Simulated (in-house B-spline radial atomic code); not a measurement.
# Bh⁶⁶⁺: excited configurations

Aim: the energies of several excited configurations of Bh⁶⁶⁺ above a reference configuration, each from its own self-consistent run.

Method: Dirac-Hartree-Fock, average of configuration, Fermi nucleus, basis-set limit. Code: in-house B-spline radial atomic code version 1.

### Step 1. The system

```
element       : bohrium (Z = 107)
charge        : +66
electrons     : 41
configuration : [Kr] 4d5
Hamiltonian   : Dirac-Coulomb
nucleus       : Fermi, rms radius 5.973 fm
```

The outer shells:

[Kr] 4d5
```
[Kr] core
4d [↑ ][↑ ][↑ ][↑ ][↑ ]
```

The boxes draw the filling by Hund's rule, which heavy ions in jj coupling don't follow; these runs average over all states of the configuration.

Settings, as recorded:

```ini
Z = 107
electrons = 41.0
configuration = [Kr] 4d5
hamiltonian = dirac
method = hf
spin_polarised = False
nucleus = fermi
rms_radius = 5.973322202599964
mass_number = 270
atomic_mass = 270.133366
speed_of_light = 137.035999084
```

The reference is known from an earlier run: -38070.774145 hartree in all. Up to eight levels, counted from the top:

| orbital | occupation | energy (eV) | <r> (bohr) |
| --- | --- | --- | --- |
| 3p3/2 | 4 | -10442.7 | 0.1273 |
| 3d3/2 | 4 | -9747.27 | 0.1089 |
| 3d5/2 | 6 | -9370.87 | 0.1147 |
| 4s1/2 | 2 | -6031.29 | 0.2327 |
| 4p1/2 | 2 | -5807.97 | 0.2274 |
| 4p3/2 | 4 | -5112.12 | 0.2583 |
| 4d3/2 | 2 | -4800.02 | 0.2454 |
| 4d5/2 | 3 | -4672.52 | 0.2535 |

### Step 2. Run with [Ar] 3d9 4s2 4p6 4d5 6d1

The settings differ from step 1 so:

```diff
@@ -2,3 +2,3 @@
 electrons = 41.0
-configuration = [Kr] 4d5
+configuration = [Ar] 3d9 4s2 4p6 4d5 6d1
 hamiltonian = dirac
```

Results of the run (chosen fields of its result record, rounded):

```text
{
  "status": "converged",
  "scf [iteration, energy, orbital gradient]": [
    [1, -37600.74139, 16.9],
    [2, -37789.2356234, 1.67],
    [3, -37791.4904839, 0.727],
    [4, -37791.9278972, 0.318],
    [5, -37792.0312427, 0.039],
    [6, -37792.0327951, 0.000236],
    [7, -37792.0327951, 4.86e-06],
    [8, -37792.0327951, 6.17e-08]
  ],
  "energy [hartree]": {"total": -37792.0327951, "kinetic": 52709.2782864, "nuclear": -96444.7957849, "coulomb": 6377.74677323, "exact_exchange": -434.262069888},
  "breit [hartree]": {"gaunt": 70.53158, "retardation": -7.04894, "frequency_dependence": -2.080274},
  "qed [hartree]": {"self_energy": 68.2016, "uehling": -22.19946, "wichmann_kroll": 1.362973},
  "recoil [hartree]": 0.04195394,
  "total_with_corrections [hartree]": -37683.2233681,
  "orbitals [hartree, bohr; first row names the columns]": [
    ["name", "occ", "eps", "<r>"],
    ["1s1/2", 2.0, -6411.5741, 0.010697],
    ["2s1/2", 2.0, -1405.9547, 0.043886],
    ["2p1/2", 2.0, -1368.3448, 0.034567],
    ["2p3/2", 4.0, -1059.2508, 0.046985],
    ["3s1/2", 2.0, -482.37005, 0.11415],
    ["3p1/2", 2.0, -465.37075, 0.106],
    ["3p3/2", 4.0, -388.37429, 0.12683],
    ["3d3/2", 3.6, -363.57724, 0.10834],
    ["3d5/2", 5.4, -349.60575, 0.11413],
    ["4s1/2", 2.0, -224.3901, 0.23141],
    ["4p1/2", 2.0, -216.26747, 0.22594],
    ["4p3/2", 4.0, -190.30387, 0.25657],
    ["4d3/2", 2.0, -179.00993, 0.2434],
    ["4d5/2", 3.0, -174.23022, 0.25137],
    ["6d3/2", 0.4, -71.526701, 0.66018],
    ["6d5/2", 0.6, -70.363029, 0.67187]
  ],
  "sum_r [bohr^k]": {"-1": 901.9094, "1": 6.169246, "2": 1.672847},
  "energy_minus_base [hartree]": 278.74135,
  "energy_minus_base_with_corrections [hartree]": 278.267427
}
```

Run time: 0.52 s. Hardware: 1 thread, shared host.

energy_minus_base is the energy less that of the reference run.

Radial density 4πr²n(r) and radial functions P(r) = rR(r):

```
r (bohr)      4πr²n   3d5/2    4d5/2    6d5/2
 0.00114      63.09  0.0002   0.0001   0.0001
 0.00170      93.12  0.0005   0.0004   0.0002
 0.00254      129.3  0.0016   0.0011   0.0006
 0.00380      164.3  0.0050   0.0035   0.0019
 0.00568      184.3  0.0151   0.0104   0.0056
 0.00849      178.4  0.0440   0.0303   0.0163
  0.0127      159.3  0.1225   0.0839   0.0451
  0.0190      168.6  0.3187   0.2166   0.1159
  0.0283      207.5  0.7436   0.4969   0.2632
  0.0423      195.9  1.5135   0.9710   0.5019
  0.0633      164.7  2.5033   1.4407   0.6951
  0.0946      192.4  3.0587   1.2200   0.4369
   0.141      114.7  2.4307  -0.3139  -0.4620
   0.211      81.28  1.0284  -2.0925  -0.7537
   0.316      43.20  0.1736  -1.8552   0.7442
   0.472      2.590  0.0079  -0.5061   0.3989
   0.705      2.493  0.0000  -0.0306  -1.5682
    1.05     0.3023  0.0000  -0.0003  -0.5674
    1.57  0.0002654  0.0000   0.0000  -0.0173
    2.35  8.772e-12  0.0000   0.0000   0.0000
```

On the record's full grid the radial density has clear maxima near r = 0.0069, 0.035, 0.095, 0.70 bohr.

### Step 3. [Kr] 4d4 5f1

The settings differ from step 2 so:

```diff
@@ -2,3 +2,3 @@
 electrons = 41.0
-configuration = [Ar] 3d9 4s2 4p6 4d5 6d1
+configuration = [Kr] 4d4 5f1
 hamiltonian = dirac
```

From the record:

```text
{
  "status": "converged",
  "scf [iteration, energy, orbital gradient]": [
    [1, -37800.6500884, 17.4],
    [2, -37991.5912243, 1.88],
    [3, -37994.1974614, 0.814],
    [4, -37994.6955579, 0.353],
    [5, -37994.810578, 0.0461],
    [6, -37994.8125411, 0.000258],
    [7, -37994.8125411, 5.51e-06],
    [8, -37994.8125411, 6.52e-08]
  ],
  "energy [hartree]": {"total": -37994.8125411, "kinetic": 52906.5052955, "nuclear": -96977.9455367, "coulomb": 6520.66425742, "exact_exchange": -444.036557329},
  "breit [hartree]": {"gaunt": 70.93305, "retardation": -7.090911, "frequency_dependence": -2.08037},
  "qed [hartree]": {"self_energy": 68.17432, "uehling": -22.19015, "wichmann_kroll": 1.362404},
  "recoil [hartree]": 0.04198092,
  "total_with_corrections [hartree]": -37885.6622199,
  "orbitals [hartree, bohr; first row names the columns]": [
    ["name", "occ", "eps", "<r>"],
    ["1s1/2", 2.0, -6406.4839, 0.010697],
    ["2s1/2", 2.0, -1400.9234, 0.043896],
    ["2p1/2", 2.0, -1363.2787, 0.034576],
    ["2p3/2", 4.0, -1054.2869, 0.047008],
    ["3s1/2", 2.0, -478.83607, 0.1144],
    ["3p1/2", 2.0, -461.7419, 0.10626],
    ["3p3/2", 4.0, -385.17511, 0.1272],
    ["3d3/2", 4.0, -359.69047, 0.10881],
    ["3d5/2", 6.0, -345.82923, 0.11466],
    ["4s1/2", 2.0, -222.56114, 0.23233],
    ["4p1/2", 2.0, -214.33577, 0.22697],
    ["4p3/2", 4.0, -188.65196, 0.25779],
    ["4d3/2", 1.6, -177.3481, 0.24478],
    ["4d5/2", 2.4, -172.6368, 0.25278],
    ["5f5/2", 0.42857, -97.973059, 0.42218],
    ["5f7/2", 0.57143, -97.293482, 0.42605]
  ],
  "sum_r [bohr^k]": {"-1": 906.8919, "1": 5.812133, "2": 1.330296},
  "energy_minus_base [hartree]": 75.9616035,
  "energy_minus_base_with_corrections [hartree]": 75.828575
}
```

It took 0.55 s on 1 thread, shared host.

### Step 4. Run with [Ar] 3d10 4s2 4p5 4d5 6p1

The settings differ from step 3 so:

```diff
@@ -2,3 +2,3 @@
 electrons = 41.0
-configuration = [Kr] 4d4 5f1
+configuration = [Ar] 3d10 4s2 4p5 4d5 6p1
 hamiltonian = dirac
```

From the record:

```text
{
  "status": "converged",
  "scf [iteration, energy, orbital gradient]": [
    [1, -37757.8233426, 18.5],
    [2, -37947.4794252, 1.93],
    [3, -37950.1674741, 0.837],
    [4, -37950.6776239, 0.364],
    [5, -37950.7942103, 0.0472],
    [6, -37950.796311, 0.000372],
    [7, -37950.796311, 3.64e-06],
    [8, -37950.796311, 3.56e-08]
  ],
  "energy [hartree]": {"total": -37950.7963111, "kinetic": 52836.8592547, "nuclear": -96830.8364982, "coulomb": 6484.08385272, "exact_exchange": -440.902920267},
  "breit [hartree]": {"gaunt": 70.79403, "retardation": -7.073309, "frequency_dependence": -2.068003},
  "qed [hartree]": {"self_energy": 68.13083, "uehling": -22.18166, "wichmann_kroll": 1.361731},
  "recoil [hartree]": 0.0419926,
  "total_with_corrections [hartree]": -37841.7907029,
  "orbitals [hartree, bohr; first row names the columns]": [
    ["name", "occ", "eps", "<r>"],
    ["1s1/2", 2.0, -6407.6853, 0.010697],
    ["2s1/2", 2.0, -1401.8264, 0.043895],
    ["2p1/2", 2.0, -1364.2069, 0.034576],
    ["2p3/2", 4.0, -1055.1739, 0.04701],
    ["3s1/2", 2.0, -479.69983, 0.1144],
    ["3p1/2", 2.0, -462.58531, 0.10634],
    ["3p3/2", 4.0, -386.01089, 0.12732],
    ["3d3/2", 4.0, -360.57732, 0.10879],
    ["3d5/2", 6.0, -346.71691, 0.11464],
    ["4s1/2", 2.0, -223.10373, 0.23217],
    ["4p1/2", 1.6667, -215.1545, 0.22671],
    ["4p3/2", 3.3333, -189.45022, 0.25737],
    ["4d3/2", 2.0, -177.94983, 0.24457],
    ["4d5/2", 3.0, -173.23101, 0.2525],
    ["6p1/2", 0.33333, -80.311258, 0.61314],
    ["6p3/2", 0.66667, -74.393791, 0.66305]
  ],
  "sum_r [bohr^k]": {"-1": 905.5169, "1": 6.033304, "2": 1.593867},
  "energy_minus_base [hartree]": 119.977834,
  "energy_minus_base_with_corrections [hartree]": 119.700092
}
```

Run time: 0.47 s. Hardware: 1 thread, shared host.

### Step 5. Configuration [Ar] 3d10 4s2 4p5 4d5 5f1

The settings differ from step 4 so:

```diff
@@ -2,3 +2,3 @@
 electrons = 41.0
-configuration = [Ar] 3d10 4s2 4p5 4d5 6p1
+configuration = [Ar] 3d10 4s2 4p5 4d5 5f1
 hamiltonian = dirac
```

From the record:

```text
{
  "status": "converged",
  "scf [iteration, energy, orbital gradient]": [
    [1, -37778.5223573, 18.3],
    [2, -37968.7093793, 1.9],
    [3, -37971.3881447, 0.819],
    [4, -37971.8970544, 0.355],
    [5, -37972.0135809, 0.047],
    [6, -37972.0156579, 0.000377],
    [7, -37972.015658, 3.99e-06],
    [8, -37972.015658, 4.84e-08]
  ],
  "energy [hartree]": {"total": -37972.015658, "kinetic": 52847.9868106, "nuclear": -96895.2082939, "coulomb": 6516.35634057, "exact_exchange": -441.15051522},
  "breit [hartree]": {"gaunt": 70.73667, "retardation": -7.067444, "frequency_dependence": -2.063076},
  "qed [hartree]": {"self_energy": 68.11262, "uehling": -22.17856, "wichmann_kroll": 1.361494},
  "recoil [hartree]": 0.0419928,
  "total_with_corrections [hartree]": -37863.0719579,
  "orbitals [hartree, bohr; first row names the columns]": [
    ["name", "occ", "eps", "<r>"],
    ["1s1/2", 2.0, -6407.0237, 0.010696],
    ["2s1/2", 2.0, -1401.0114, 0.043893],
    ["2p1/2", 2.0, -1363.4199, 0.034574],
    ["2p3/2", 4.0, -1054.3446, 0.047008],
    ["3s1/2", 2.0, -478.82307, 0.11441],
    ["3p1/2", 2.0, -461.70601, 0.10635],
    ["3p3/2", 4.0, -385.14869, 0.12735],
    ["3d3/2", 4.0, -359.71013, 0.10881],
    ["3d5/2", 6.0, -345.85101, 0.11466],
    ["4s1/2", 2.0, -222.36716, 0.23231],
    ["4p1/2", 1.6667, -214.40998, 0.22688],
    ["4p3/2", 3.3333, -188.74975, 0.25761],
    ["4d3/2", 2.0, -177.24118, 0.24482],
    ["4d5/2", 3.0, -172.53259, 0.25278],
    ["5f5/2", 0.42857, -97.980429, 0.42212],
    ["5f7/2", 0.57143, -97.299999, 0.42602]
  ],
  "sum_r [bohr^k]": {"-1": 906.1185, "1": 5.814224, "2": 1.331823},
  "energy_minus_base [hartree]": 98.7584866,
  "energy_minus_base_with_corrections [hartree]": 98.418837
}
```

It took 0.56 s on 1 thread, shared host.

### Step 6. Configuration [Ar] 3d10 4s2 4p5 4d5 8d1

The settings differ from step 5 so:

```diff
@@ -2,3 +2,3 @@
 electrons = 41.0
-configuration = [Ar] 3d10 4s2 4p5 4d5 5f1
+configuration = [Ar] 3d10 4s2 4p5 4d5 8d1
 hamiltonian = dirac
```

From the record:

```text
{
  "status": "converged",
  "scf [iteration, energy, orbital gradient]": [
    [1, -37719.4846919, 18.3],
    [2, -37909.8370037, 1.86],
    [3, -37912.3000417, 0.814],
    [4, -37912.7732592, 0.356],
    [5, -37912.8833215, 0.0447],
    [6, -37912.8851358, 0.000387],
    [7, -37912.8851359, 3.49e-06],
    [8, -37912.8851359, 5.5e-08]
  ],
  "energy [hartree]": {"total": -37912.8851359, "kinetic": 52789.8730682, "nuclear": -96711.5294666, "coulomb": 6449.34333714, "exact_exchange": -440.572074576},
  "breit [hartree]": {"gaunt": 70.72169, "retardation": -7.0623, "frequency_dependence": -2.063832},
  "qed [hartree]": {"self_energy": 68.11721, "uehling": -22.17944, "wichmann_kroll": 1.361548},
  "recoil [hartree]": 0.04196514,
  "total_with_corrections [hartree]": -37803.9482923,
  "orbitals [hartree, bohr; first row names the columns]": [
    ["name", "occ", "eps", "<r>"],
    ["1s1/2", 2.0, -6408.7512, 0.010696],
    ["2s1/2", 2.0, -1402.7764, 0.043894],
    ["2p1/2", 2.0, -1365.175, 0.034575],
    ["2p3/2", 4.0, -1056.1131, 0.047009],
    ["3s1/2", 2.0, -480.56242, 0.11439],
    ["3p1/2", 2.0, -463.45149, 0.10633],
    ["3p3/2", 4.0, -386.86043, 0.12731],
    ["3d3/2", 4.0, -361.44653, 0.10878],
    ["3d5/2", 6.0, -347.58106, 0.11462],
    ["4s1/2", 2.0, -223.8746, 0.23211],
    ["4p1/2", 1.6667, -215.92654, 0.22666],
    ["4p3/2", 3.3333, -190.20203, 0.25729],
    ["4d3/2", 2.0, -178.71986, 0.24445],
    ["4d5/2", 3.0, -173.99567, 0.25237],
    ["8d3/2", 0.4, -38.731416, 1.2538],
    ["8d5/2", 0.6, -38.268929, 1.2695]
  ],
  "sum_r [bohr^k]": {"-1": 904.4019, "1": 6.648791, "2": 2.913339},
  "energy_minus_base [hartree]": 157.889009,
  "energy_minus_base_with_corrections [hartree]": 157.542503
}
```

It took 0.52 s on 1 thread, shared host.

### Step 7. Energies above the reference

| net move | configuration | energy above the reference (eV) | with Breit, QED, recoil (eV) | largest <r> (bohr) |
| --- | --- | --- | --- | --- |
| 4d → 5f | [Kr] 4d4 5f1 | 2067.02 | 2063.40 | 0.426 |
| 4p → 5f | [Ar] 3d10 4s2 4p5 4d5 5f1 | 2687.36 | 2678.11 | 0.426 |
| 4p → 6p | [Ar] 3d10 4s2 4p5 4d5 6p1 | 3264.76 | 3257.21 | 0.663 |
| 4p → 8d | [Ar] 3d10 4s2 4p5 4d5 8d1 | 4296.38 | 4286.95 | 1.27 |
| 3d → 6d | [Ar] 3d9 4s2 4p6 4d5 6d1 | 7584.94 | 7572.04 | 0.672 |

Quantum defects of the promoted electron, δ = n − ζ/√(−2ε) with ζ = 67 and ε its orbital energy in hartree:

| promotion | δ |
| --- | --- |
| 4d → 5f | 0.204 |
| 4p → 5f | 0.204 |
| 4p → 6p | 0.579 |
| 4p → 8d | 0.360 |
| 3d → 6d | 0.371 |

**Reading.** At the bottom stands 4d → 5f (2067.02 eV), at the top 3d → 6d (7584.94 eV). 1 of them lies more than 2 % above the ionisation threshold that Koopmans' theorem gives (4672.52 eV), where such states can decay by emitting an electron. Of those tabulated, the defect is largest for 6p (0.58) and least for 5f (0.20); at this charge much of the defect is relativistic. Two partly filled shells share a symmetry and can mix in the average, which may lower the energy, for: 4p → 6p; 4p → 8d; 3d → 6d. These are averages over configurations, without correlation, not spectroscopic levels.
